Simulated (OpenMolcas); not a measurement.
**Re⁵⁺ among point charges: CASSCF and CASPT2 levels and susceptibility**

Aim: the splitting of the states of Re⁵⁺ in the field of 4 point charges, its lowest levels with spin-orbit coupling and its magnetic susceptibility.

Program: OpenMolcas 26.06. Level of theory: state-averaged CASSCF and CASPT2, spin-orbit coupling by RASSI with atomic mean-field integrals. These are calculated values, not measurements, unless marked.

## Step 1: The system

- Species: Re⁵⁺ (rhenium, Z = 75, 70 electrons)
- Basis: ANO-RCC-VDZP [7s6p4d2f1g], 68 functions
- Scalar Hamiltonian: DKH2, point nucleus
- Inactive shells: 1s 2s 2p 3s 3p 3d 4s 4p 4d 4f 5s 5p
- Active space: 2 electrons in 5 orbitals (5d)
- Some configurations of this space: 5d2
- Orbitals: optimised for each spin and parity, averaged over all roots

Outer shells as boxes (Hund's rule):

5d2
```
5d [↑ ][↑ ][  ][  ][  ]
```

The ion sits among 4 point charges of -2 e arranged as a tetrahedron (Td), 1.72 Å from the ion.

The work runs as a chain of OpenMolcas steps in one folder; each step below is one input file. Labels, J, g values, rates, χT and fits are worked out afterwards by a script from the matrices that RASSI stores.

## Step 2: Basis and integrals

Contents of a.inp:

```
&GATEWAY
Coord
1

Re 0.0 0.0 0.0
Basis=ANO-RCC-VDZP
Group=NoSym
NoMove
AngMom=0.0 0.0 0.0
AMFI
XField
4 Angstrom 0
0.993042 0.993042 0.993042 -2.000000
0.993042 -0.993042 -0.993042 -2.000000
-0.993042 0.993042 -0.993042 -2.000000
-0.993042 -0.993042 0.993042 -2.000000
&SEWARD
```

The run is started by

```
$ OMP_NUM_THREADS=1 MOLCAS_MEM=1689 MOLCAS_PROJECT=a pymolcas a.inp > a.log
```

Standard output:

```text
Basis set label: RE.ANO-RCC...7S6P4D2F1G.

      Electronic valence basis set:
      ------------------
      Associated Effective Charge  75.000000 au
      Associated Actual Charge     75.000000 au
      Nuclear Model: Point charge

      Shell  nPrim  nBasis  Cartesian Spherical Contaminant
         s      24       7        X
         p      21       6        X
         d      15       4                 X
         f      11       2                 X
         g       4       1                 X
                  Relativistic Douglas-Kroll-Hess integrals:
                    - DKH order of Hamiltonian: 2
                    - DKH order of Properties : 0
                  Atomic mean-field integrals
```

## Step 3: CASSCF: triplets, 10 roots

Contents of a.inp:

```
&RASSCF
FileOrb=start.orb
Symmetry=1
Spin=3
nActEl=2 0 0
Inactive=34
Ras2=5
CIRoot=10 10 1
SDav=10
CIMx=300
Iter=120 100
PrWF=0.3
OrbListing=Nothing
MaxOrb=0
>>> COPY $Project.JobIph JOB001
```

The run is started by

```
$ OMP_NUM_THREADS=1 MOLCAS_MEM=1689 MOLCAS_PROJECT=a pymolcas a.inp > a.log
```

start.orb holds the contracted functions of the basis, ordered by shell, or the orbitals of the step before.

Standard output (excerpt; [...] marks lines left out):

```text
[...]
      Number of active orbitals                  5
[...]
      Spin quantum number                      1.0
[...]
      Active orbitals                            5
[...]
      Number of CSFs                            10
      Number of root(s) required                10
[...]
      Convergence after  9 iterations
[...]
      Natural orbitals and occupation numbers for root  1
      sym 1:   1.000000  -0.000000   1.000000   0.000000   0.000000
      Natural orbitals and occupation numbers for root  2
      sym 1:   0.254114   0.000000   0.254114   0.745886   0.745886
      Natural orbitals and occupation numbers for root  3
      sym 1:   0.929380   0.070620   0.929380   0.070620  -0.000000
::    RASSCF root number  1 Total energy: -16683.79091846
::    RASSCF root number  2 Total energy: -16683.75519200
::    RASSCF root number  3 Total energy: -16683.75519200
[...]
::    RASSCF root number  7 Total energy: -16683.73197556
::    RASSCF root number  8 Total energy: -16683.68708601
::    RASSCF root number  9 Total energy: -16683.68708601
::    RASSCF root number 10 Total energy: -16683.68708601
```

## Step 4: Reference wave functions, singlets, 15 roots

Contents of a.inp:

```
&RASSCF
FileOrb=start.orb
Symmetry=1
Spin=1
nActEl=2 0 0
Inactive=34
Ras2=5
CIRoot=15 15 1
SDav=15
CIMx=300
Iter=120 100
PrWF=0.3
OrbListing=Nothing
MaxOrb=0
>>> COPY $Project.JobIph JOB002
```

Standard output (excerpt; [...] marks lines left out):

```text
[...]
      Number of active orbitals                  5
[...]
      Spin quantum number                      0.0
[...]
      Active orbitals                            5
[...]
      Number of CSFs                            15
      Number of root(s) required                15
[...]
      Convergence after  7 iterations
[...]
      Natural orbitals and occupation numbers for root  1
      sym 1:   0.969481   0.020273   0.969481   0.038003   0.002762
      Natural orbitals and occupation numbers for root  2
      sym 1:   0.969481   0.020419   0.969481   0.002689   0.037930
      Natural orbitals and occupation numbers for root  3
      sym 1:   0.752599   0.071231   0.172114   0.632515   0.371540
::    RASSCF root number  1 Total energy: -16683.73176406
::    RASSCF root number  2 Total energy: -16683.73176406
::    RASSCF root number  3 Total energy: -16683.69714133
[...]
::    RASSCF root number 12 Total energy: -16683.64938312
::    RASSCF root number 13 Total energy: -16683.64938312
::    RASSCF root number 14 Total energy: -16683.64938312
::    RASSCF root number 15 Total energy: -16683.54774908
```

## Step 5: RASSI: spin-orbit coupling between the states

Contents of a.inp:

```
&RASSI
NrOfJobIphs=2 10 15
1 2 3 4 5 6 7 8 9 10
1 2 3 4 5 6 7 8 9 10 11 12 13 14 15
IphNames
JOB001
JOB002
EJob
SpinOrbit
DIPRint=1.0
SOCoupling=1000.0
Subsets=2
Property=9
'ANGMOM' 1 'ANGMOM' 2 'ANGMOM' 3 'MLTPL  1' 1 'MLTPL  1' 2 'MLTPL  1' 3
'AMFI' 1 'AMFI' 2 'AMFI' 3
SOProperty=3
'ANGMOM' 1 'ANGMOM' 2 'ANGMOM' 3
```

Standard output (excerpt; [...] marks lines left out):

```text
SPIN-FREE ENERGIES:
  (Shifted by EMIN (a.u.) =     -16683.7909184647)
 SF State       Relative EMIN(au)   Rel lowest level(eV)    D:o, cm**(-1)      L_eff
     1             0.0000000000        0.0000000000              0.0000         3.0
     2             0.0357264692        0.9721667533           7841.0537         2.9
     3             0.0357264692        0.9721667533           7841.0537         2.9
     4             0.0357264692        0.9721667533           7841.0537         2.9
     5             0.0589429095        1.6039182773          12936.4733         2.8
     6             0.0589429095        1.6039182773          12936.4733         2.8
     7             0.0589429095        1.6039182773          12936.4733         2.8
    11             0.0591544011        1.6096732562          12982.8904         2.6
    12             0.0591544011        1.6096732562          12982.8904         2.6
    13             0.0937771336        2.5518058044          20581.7018         2.4
[...]
Eigenvalues of complex Hamiltonian:
   -----------------------------------
  (Shifted by EMIN (a.u.) =     -16683.7909184647)
 SO State       Relative EMIN(au)   Rel lowest level(eV)    D:o, cm**(-1)     J-value
     1            -0.0230130139        0.0000000001              0.0000         1.5
     2            -0.0230130139        0.0000000000              0.0000         1.9
     3            -0.0230130139        0.0000000001              0.0000         1.9
     4            -0.0038643060        0.5210628871           4202.6556         1.2
     5            -0.0038643060        0.5210628872           4202.6556         2.0
     6             0.0266846680        1.3523428176          10907.3804         2.3
     7             0.0297773656        1.4364994057          11586.1491         2.5
     8             0.0297773656        1.4364994058          11586.1491         2.4
     9             0.0297773656        1.4364994060          11586.1491         2.4
    10             0.0320244116        1.4976446430          12079.3187         2.8
    11             0.0320244116        1.4976446430          12079.3187         2.2
[...]
```

These steps took 6.3 s in all on 1 thread, shared host.

Spin-free states, with their symmetry labels:

```csv
state,degeneracy,E (cm-1),free-ion L (%)
3A2,1,0,F (100)
3T2,3,7841,F (100)
3T1,3,12936,F (89)
1E,2,12983,D (73)
1T2,3,20582,D (82)
1A1,1,21139,G (94)
3T1,3,22789,P (89)
1T1,3,24449,G (100)
1E,2,29874,G (73)
1T2,3,31063,G (82)
1A1,1,53370,S (94)
```

With spin-orbit coupling:

```csv
E (cm-1),Degeneracy,Label,2S+1
0.0,3,T2,3
4203,2,E,3
10907,1,A2,3
11586,3,T2,3
12079,3,T1,3
17135,1,A1,3
17990,3,T2,3
19233,2,E,1
19840,2,E,3
20353,3,T1,3
22312,3,T2,1
24611,1,A1,3
25943,3,T1,3
29670,1,A1,1
31220,2,E,3
31827,3,T1,1
33504,3,T2,1
37181,2,E,1
38140,3,T2,1
61005,1,A1,1
```

Powder χT (cm³ K/mol): 0.01 at 2 K, 0.01 at 5 K, 0.01 at 10 K, 0.01 at 20 K, 0.02 at 50 K, 0.03 at 100 K, 0.03 at 150 K, 0.04 at 200 K, 0.05 at 250 K, 0.06 at 300 K.

A ligand-field fit to the states below 45000 cm-1 gives 10Dq = -7804 cm-1, B = 815 cm-1 and C = 3465 cm-1 (C/B = 4.25), with a deviation of 194 cm-1.

Orbitals of the lowest block (energies include the constant potential of the surroundings):

```
shell     space  energy (hartree)  mean occupation  ⟨r²⟩ (bohr²)
   1s  inactive        -2642.7046            2.000      0.000416
   2s  inactive         -463.6141            2.000       0.00679
   2p  inactive         -406.2621            6.000       0.00563
   3s  inactive         -109.5183            2.000        0.0443
   3p  inactive          -92.1918            6.000        0.0450
   3d  inactive          -71.6870           10.000        0.0377
   4s  inactive          -23.9267            2.000         0.220
   4p  inactive          -18.1098            6.000         0.248
   4d  inactive          -10.4986           10.000         0.290
   4f  inactive           -2.0267           14.000         0.400
   5s  inactive           -3.4584            2.000          1.21
   5p  inactive           -1.8197            6.000          1.57
   5d      RAS2                              2.000          2.95
```

## Step 6: CASPT2: IPEA 0.25, imaginary shift 0.1 (closed shells correlated: 4f 5s 5p)

Contents of a.inp:

```
>>> COPY JOB001 $Project.JobIph
&CASPT2
Multistate=10 1 2 3 4 5 6 7 8 9 10
NoMult
Frozen=23
IPEA=0.25
Imaginary=0.1
MaxIter=60
WThr=0.0 0.3 0.05
PrWF=0.5
NoMix
>>> COPY JOB002 $Project.JobIph
&CASPT2
Multistate=15 1 2 3 4 5 6 7 8 9 10 11 12 13 14 15
NoMult
Frozen=23
IPEA=0.25
Imaginary=0.1
MaxIter=60
WThr=0.0 0.3 0.05
PrWF=0.5
NoMix
```

Standard output:

```text
Orbital specifications:
      -----------------------

      Symmetry species                           1
                                                 a
      Frozen orbitals                           23
      Inactive orbitals                         11
      Active orbitals                            5
      Secondary orbitals                        29
      Deleted orbitals                           0
      Number of basis functions                 68
Type of calculation                        SS-CASPT2
      Fock operator                              state-specific
      IPEA shift                                 0.25
      Real shift                                 0.00
      Imaginary shift                            0.10
      The input orbitals will be transformed to quasi-canonical
Reference energy:      -16683.7909184647
      E2 (Non-variational):      -0.7070158798
      Shift correction:          -0.0000870343
      E2 (Variational):          -0.7071029141
      Total energy:          -16684.4980213788
      Residual norm:              0.0000002889
      Reference weight:           0.93619
      Contributions to the CASPT2 correlation energy
      Active & Virtual Only:         -0.0023317754
      One Inactive Excited:          -0.0854618300
      Two Inactive Excited:          -0.6192222744
Reference energy:      -16683.7551919955
      E2 (Non-variational):      -0.7093596996
      Shift correction:          -0.0000921805
      E2 (Variational):          -0.7094518800
      Total energy:          -16684.4646438755
      Residual norm:              0.0000000619
      Reference weight:           0.93534
      Contributions to the CASPT2 correlation energy
      Active & Virtual Only:         -0.0026474839
      One Inactive Excited:          -0.0867721979
      Two Inactive Excited:          -0.6199400177
::    CASPT2 Root  1     Total energy: -16684.49802138
::    CASPT2 Root  2     Total energy: -16684.46464388
::    CASPT2 Root  3     Total energy: -16684.46358406
::    CASPT2 Root  4     Total energy: -16684.46471773
::    CASPT2 Root  5     Total energy: -16684.44184686
::    CASPT2 Root  6     Total energy: -16684.44141136
::    CASPT2 Root  7     Total energy: -16684.44150859
::    CASPT2 Root  8     Total energy: -16684.40273182
::    CASPT2 Root  9     Total energy: -16684.40193127
::    CASPT2 Root 10     Total energy: -16684.40203819
Orbital specifications:
      -----------------------

      Symmetry species                           1
                                                 a
      Frozen orbitals                           23
      Inactive orbitals                         11
      Active orbitals                            5
      Secondary orbitals                        29
      Deleted orbitals                           0
      Number of basis functions                 68
Type of calculation                        SS-CASPT2
      Fock operator                              state-specific
      IPEA shift                                 0.25
      Real shift                                 0.00
      Imaginary shift                            0.10
      The input orbitals will be transformed to quasi-canonical
Reference energy:      -16683.7317640636
      E2 (Non-variational):      -0.7144951088
      Shift correction:          -0.0001542245
      E2 (Variational):          -0.7146493334
      Total energy:          -16684.4464133970
      Residual norm:              0.0000005833
      Reference weight:           0.93169
      Contributions to the CASPT2 correlation energy
      Active & Virtual Only:         -0.0076871829
      One Inactive Excited:          -0.0840729611
      Two Inactive Excited:          -0.6227349648
Reference energy:      -16683.7317640636
      E2 (Non-variational):      -0.7144955558
      Shift correction:          -0.0001542244
      E2 (Variational):          -0.7146497802
      Total energy:          -16684.4464138438
      Residual norm:              0.0000005833
      Reference weight:           0.93169
      Contributions to the CASPT2 correlation energy
      Active & Virtual Only:         -0.0076871818
      One Inactive Excited:          -0.0840729813
      Two Inactive Excited:          -0.6227353928
::    CASPT2 Root  1     Total energy: -16684.44641340
::    CASPT2 Root  2     Total energy: -16684.44641384
::    CASPT2 Root  3     Total energy: -16684.41513871
::    CASPT2 Root  4     Total energy: -16684.41501692
::    CASPT2 Root  5     Total energy: -16684.41501232
::    CASPT2 Root  6     Total energy: -16684.40885267
::    CASPT2 Root  7     Total energy: -16684.39404969
::    CASPT2 Root  8     Total energy: -16684.39392942
::    CASPT2 Root  9     Total energy: -16684.39375432
::    CASPT2 Root 10     Total energy: -16684.36862400
::    CASPT2 Root 11     Total energy: -16684.36862352
::    CASPT2 Root 12     Total energy: -16684.36415284
::    CASPT2 Root 13     Total energy: -16684.36423791
::    CASPT2 Root 14     Total energy: -16684.36416946
::    CASPT2 Root 15     Total energy: -16684.27772652
```

This run: 7.6 s of run time, 1 thread, shared host.

SS-CASPT2: lowest energy less the reference's lowest, -0.7071 hartree; reference weights 0.927 to 0.936.

States without spin-orbit coupling:

| state | degeneracy | E (cm-1) | free-ion L (%) |
| --- | --- | --- | --- |
| 3A2 | 1 | 0 | F (100) |
| 3T2 | 3 | 7398 | F (100) |
| 1E | 2 | 11327 | D (73) |
| 3T1 | 3 | 12385 | F (89) |
| 1T2 | 3 | 18209 | D (82) |
| 1A1 | 1 | 19570 | G (94) |
| 3T1 | 3 | 21023 | P (89) |
| 1T1 | 3 | 22850 | G (100) |
| 1E | 2 | 28399 | G (73) |
| 1T2 | 3 | 29373 | G (82) |
| 1A1 | 1 | 48349 | S (94) |

With spin-orbit coupling:

```csv
E (cm-1),Degeneracy,Label,2S+1
0,3,T2,3
3740,2,E,3
10750,1,A2,3
11440,3,T2,3
11890,3,T1,3
16100,1,A1,3
17710,3,T2,3
18060,2,E,1
19480,2,E,3
19890,3,T1,3
20630,3,T2,1
23240,1,A1,3
24500,3,T1,3
28800,1,A1,1
29860,2,E,3
30690,3,T1,1
31870,3,T2,3
36050,2,E,1
36740,3,T2,1
56500,1,A1,1
```

Powder χT (cm³ K/mol): 0.01 at 2 K, 0.01 at 5 K, 0.01 at 10 K, 0.01 at 20 K, 0.01 at 50 K, 0.02 at 100 K, 0.03 at 150 K, 0.04 at 200 K, 0.05 at 250 K, 0.06 at 300 K.

## Step 7: The methods side by side

A. CASSCF
B. SS-CASPT2, IPEA 0.25, imaginary shift 0.1 (closed shells correlated: 4f 5s 5p)

| method | ground state | first state of that spin (cm-1) | first gap with spin-orbit (cm-1) | χT at 300 K |
| --- | --- | --- | --- | --- |
| A | 3A2 | 3T2 7841 | 4202.7 | 0.06 |
| B | 3A2 | 3T2 7398 | 3742.6 | 0.06 |

## Step 8: Summary of results

```
                                            quantity                                                                           value
                                              method  SS-CASPT2, IPEA 0.25, imaginary shift 0.1 (closed shells correlated: 4f 5s 5p)
                              spin-free ground state                                                 3A2, 1-fold in its orbital part
first state of the same spin within the active space                                                                3T2 at 7400 cm⁻¹
                                        lowest level                                                                       3-fold T2
                                          next level                                                                     3742.6 cm⁻¹
                                         χT at 300 K                                                                  0.06 cm³ K/mol
                           effective moment at 300 K                                                                         0.67 μB
```

Cost by method:

```csv
method,time of its own steps,time with the reference
A. CASSCF,6.3 s,6.3 s
"B. SS-CASPT2, IPEA 0.25, imaginary shift 0.1, +4f 5s 5p",7.6 s,14 s
```

Times are of one thread on a shared host.

What this shows: The spin-free ground state (3A2) comes to 100 % from free-ion F terms and keeps the highest spin of the shell. χT at 300 K is 0.06, against 1.00 cm³ K/mol for the spin alone, so spin-orbit coupling lowers it. CASPT2 does not keep the components of a term degenerate, and the means are used. The field of point charges can differ much from that of real complexes. This is an electrostatic model: the charges have no orbitals.
